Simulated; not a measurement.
TiWC2:

```
W Ti C
1.0
     1.53442    0.88590    5.05550
    -1.53442    0.88590    5.05550
     0.00000   -1.77180    5.05550
W Ti C
1 1 2
Direct
  0.00000 0.00000 0.00000
  0.50000 0.50000 0.50000
  0.75063 0.75063 0.75063
  0.24937 0.24937 0.24937
```

The cell comes from a database or a generator and needn't be the stable form of this composition.

Below is the output of the program for this cell. Logs are shortened: lines on timing, memory, paths and dates and some standing lists are left out, and cuts for length are marked.

```text
Warning: RAYON_NUM_THREADS=2 ignored (pool sized by the plan → 2); use --threads N
basis.fft_grid_basis auto: the FFT boxes are laid along the combinations [[1, 0, -1], [0, 1, -1], [0, 0, 1]] of the cell's own vectors, 3.069, 3.069 and 5.357 Å long. The dense box has 24×24×40 points. Along the cell's own vectors, as sized, it would have 40×40×40, 2.78 times as many. Of the 12 symmetry operations that the crystal satisfies within crystal.symmetry.tolerance (time reversal apart; of a slab, those that keep its plane) the dense box along the cell's own vectors carries 12, and the one as laid loses 8 of those. basis.fft_grid_basis: typed keeps the cell's own vectors: state it where this run's energies or levels are differenced outside the engine with another run's, or held beside a run that keeps those vectors.
hamiltonian.pseudopotentials.datasets: crystal makes datasets for this crystal and solves the spheres of its atoms anew in each pass: cutoff 520.0 eV, the density's 2080.0 eV; for an error of 0.50 meV an atom under PBE, 2.0 meV for the cell; an energy difference from a run of another recipe may be off by several times the error for the cell, under r2SCAN by more, where some 0.1 meV an atom stays at smaller errors; C in spheres of 0.921 Å, 4 of its electrons in bands; Ti in spheres of 1.244 Å, 12 of its electrons in bands; W in spheres of 1.254 Å, 28 of its electrons in bands
band count auto-derived: 36 (N_el = 48.0; filled up to band 24; 29 by the electrons, moments and atoms)
Engine: dft, aarch64-unknown-linux-gnu
Pseudopotentials: kind: all_electron
Pseudopotential: W, paw, valence charge 28, recommended cutoff 520 eV (normal), crystal/all_electron/pbesol/scalar/gaussian/W, Koelling and Harmon's equation, gaussian nucleus
Pseudopotential: Ti, paw, valence charge 12, recommended cutoff 520 eV (normal), crystal/all_electron/pbesol/scalar/gaussian/Ti, Koelling and Harmon's equation, gaussian nucleus
Pseudopotential: C, paw, valence charge 4, recommended cutoff 520 eV (normal), crystal/all_electron/pbesol/scalar/gaussian/C, Koelling and Harmon's equation, gaussian nucleus
Functional definition: PBEsol
  exchange = pbesol_x
  correlation = pbesol_c
Crystal: 4 atoms, lattice volume = 41.233 Å³
Basis set: ecut = 520 eV, 1105 PW (Γ), FFT grids on a1−a3, a2−a3, a3, exchange–correlation on 48×48×80 points (8 copies of the dense FFT grid, shifted against one another)
[... 42 lines left out ...]
In the spheres:  the bands' charges fall short by 1.7e-7 e at most (sound up to 1e-3)
Fermi energy:    21.235148 eV
--- Per-component energies (eV) ---
  E_band       = -194.563216
  E_kinetic    = 702.762506
  E_local      = -6450.001795  (includes V_loc(G=0)·N_el)
  E_nonlocal   = -2525.866383
  E_hartree    = 3229.870243
  E_xc         = -266.488233
  E_vxc        = -348.336531  (∫ρ·V_xc dr)
  E_paw        = -473370.589289  (= ΣΔE_a)
  E_vpaw       = -19619.400643  (= ΣTr[D̂ρ^β])
  E_ewald      = -7255.052422
  E_smearing   = -0.007571  (= −TS)
  E_closure    = 21586.544832  (closes the sum)
  Σ components = -464348.828112   (vs F -464348.828112, Δ=0.00e0)
  The terms above E_closure are by the made datasets' own strengths, without shells solved beside the bands.
--- Forces (eV/Å), atoms counted from 1 ---
  atom   1  W      0.00000000    -0.00000000     0.00000000
  atom   2  Ti    -0.00000000     0.00000000    -0.00000000
  atom   3  C     -0.00000000     0.00000000    -0.06161816
  atom   4  C      0.00000000    -0.00000000     0.06161816
  max |Σ_I F_I| component: 1.39e-17 eV/Å
--- Stress (GPa, compression-positive) ---
       -9.178843       0.000000      -0.000000
        0.000000      -9.178843       0.000000
       -0.000000       0.000000      -9.525719
  P = ⅓ Tr σ = -9.2945 GPa (-92.945 kbar)
--- Band table (eV; the first three rows and the last of 116) ---
  k-point 0: bands = ["-53.6908", "-35.9153", "-17.9629", "-17.7871", "-17.7871", "-12.4073", "-12.0920", "-12.0920", "-7.9748", "-7.9455", "-7.9373", "-7.9373", "-7.9231", "-7.9168", "-7.9168", "6.7689", "10.9813", "13.0897", "16.0668", "16.0668", "19.9199", "19.9199", "19.9929", "21.2886", "21.3799", "21.3799", "21.5560", "21.5560", "23.0563", "23.0563", "24.2511", "27.5712"]
  k-point 1: bands = ["-53.6881", "-35.9107", "-17.9539", "-17.8359", "-17.7983", "-12.4021", "-12.1292", "-12.1002", "-7.9733", "-7.9472", "-7.9375", "-7.9367", "-7.9225", "-7.9176", "-7.9170", "7.0131", "10.7985", "13.3705", "16.1052", "16.2069", "19.1136", "19.4881", "19.5483", "20.0249", "21.1541", "21.8572", "22.5439", "22.9008", "22.9876", "23.5634", "24.0909", "27.9237"]
  k-point 2: bands = ["-53.6809", "-35.8985", "-17.9620", "-17.9300", "-17.8275", "-12.3886", "-12.2254", "-12.1217", "-7.9693", "-7.9519", "-7.9379", "-7.9349", "-7.9208", "-7.9198", "-7.9174", "7.6853", "10.4374", "14.0352", "16.1251", "16.5458", "17.3171", "18.5747", "18.7727", "20.0537", "21.5206", "22.5792", "22.7279", "22.8738", "23.8254", "23.9158", "25.4295", "27.2247"]
  k-point 115: bands = ["-53.6908", "-35.9155", "-17.9532", "-17.7870", "-17.7870", "-12.4295", "-12.0922", "-12.0922", "-7.9749", "-7.9455", "-7.9374", "-7.9374", "-7.9231", "-7.9169", "-7.9169", "7.6854", "8.9907", "15.8046", "16.7183", "16.7183", "17.0670", "18.3948", "18.3948", "20.7840", "20.7840", "21.9923", "21.9923", "22.4916", "22.6248", "25.7924", "25.7924", "26.8642"]
```

Task: What input gives this log?

Result: Band structure with PBEsol, no spin polarisation. The files as run (others can give the same):

input.yaml
```yaml
crystal:
  lattice:
    - [1.5344247749, 0.8859005568, 5.0555035516]
    - [-1.5344247749, 0.8859005568, 5.0555035516]
    - [0.0, -1.7718011137, 5.0555035516]
  atoms:
    - { symbol: W, position: [0.0, 0.0, 0.0] }
    - { symbol: Ti, position: [0.5, 0.5, 0.5] }
    - { symbol: C, position: [0.750628, 0.750628, 0.750628] }
    - { symbol: C, position: [0.249372, 0.249372, 0.249372] }
kpoints:
  mp_grid: { grid: [10, 10, 10] }
  band_path:
    path:
      - [0.0, 0.0, 0.0]
      - [0.5, 0.0, 0.0]
      - [0.5, 0.1871381754, -0.1871381754]
    npoints: 12
scf:
  occupations: { method: fermi_dirac, width: 0.05 }
hamiltonian:
  xc: pbesol
  pseudopotentials: { kind: all_electron, datasets: crystal }
output:
  forces: true
  stress: true
  eigenvalues: true
```

Potentials or basis: all-electron PAW datasets made for the crystal.
Launch:
```bash
$ dft run input.yaml --threads 2 --pin off --max-ram 8192MiB --backend cpu --events-out ev --progress --plain --runs-dir out
```

Caveat: spin-orbit coupling is left out, which moves the levels of the heavy elements.

Time and hardware: the PBEsol band structure behind this (4 atoms in its input) took 34 s of wall time on 2 threads of Arm Neoverse V2, with a peak memory of 1.3 GiB. The host was shared, so the time is rough. The program was a development build.
